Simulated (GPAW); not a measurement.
The system is GaGe3.

```
CELL_PARAMETERS angstrom
0.00000 3.38717 3.38717
3.38717 0.00000 3.38717
3.38717 3.38717 0.00000
ATOMIC_POSITIONS crystal
Ge 0.50000 0.50000 0.50000
Ge 0.75000 0.75000 0.75000
Ge 0.25000 0.25000 0.25000
Ga 0.00000 0.00000 0.00000
```

The cell comes from a database or a generator and needn't be the stable form of this composition.

| Property | Result |
| --- | --- |
| Program | GPAW 26.7.0 |
| Task | relaxation of cell and atoms |
| Functional | PBEsol |
| Dispersion | D3(BJ) |
| Potentials or basis | PAW data sets generated in the run's folder for this functional |
| Cutoff | 600 eV |
| Basis | pw |
| k mesh | 7 × 7 × 7 |
| Occupations | fermi-dirac, width 0.05 eV |
| Spin | no spin polarisation |

At the start: pressure -6.8 GPa; volume 19.43 Å³/atom.

**Question.** How do energy, volume and symmetry change on relaxing?

**Answer.** Over 5 steps the energy falls by 43.4 meV/atom and the volume is 17.56 Å³/atom (-9.6 %); space group Fm-3m (No. 225, to 0.05 Å).

Step by step:
```csv
step,energy change (eV),largest force (eV/Å),pressure (GPa),volume (Å³)
1,0.0000,0.0000,-6.79,77.72
2,-0.0281,0.0000,-6.34,77.04
3,-0.1676,0.0000,1.52,69.06
4,-0.1738,0.0000,-0.19,70.41
5,-0.1738,0.0000,0.00,70.25
```

Final structure:
```
Ge Ga
1.0
     0.00000    3.27499    3.27499
     3.27499    0.00000    3.27499
     3.27499    3.27499    0.00000
Ge Ga
3 1
Cartesian
  3.2750 3.2750 3.2750
  4.9125 4.9125 4.9125
  1.6375 1.6375 1.6375
  0.0000 0.0000 0.0000
```

Caveat: the real-space grid changes only in steps as the cell moves; pairwise dispersion overbinds metals, which lowers pressure and volume.

Time and hardware: the PBEsol+D3(BJ) cell relaxation behind this (4 atoms in its input) took 2.4 min of wall time on one thread of Arm Neoverse N1. The host was shared with other jobs, which can slow a run.
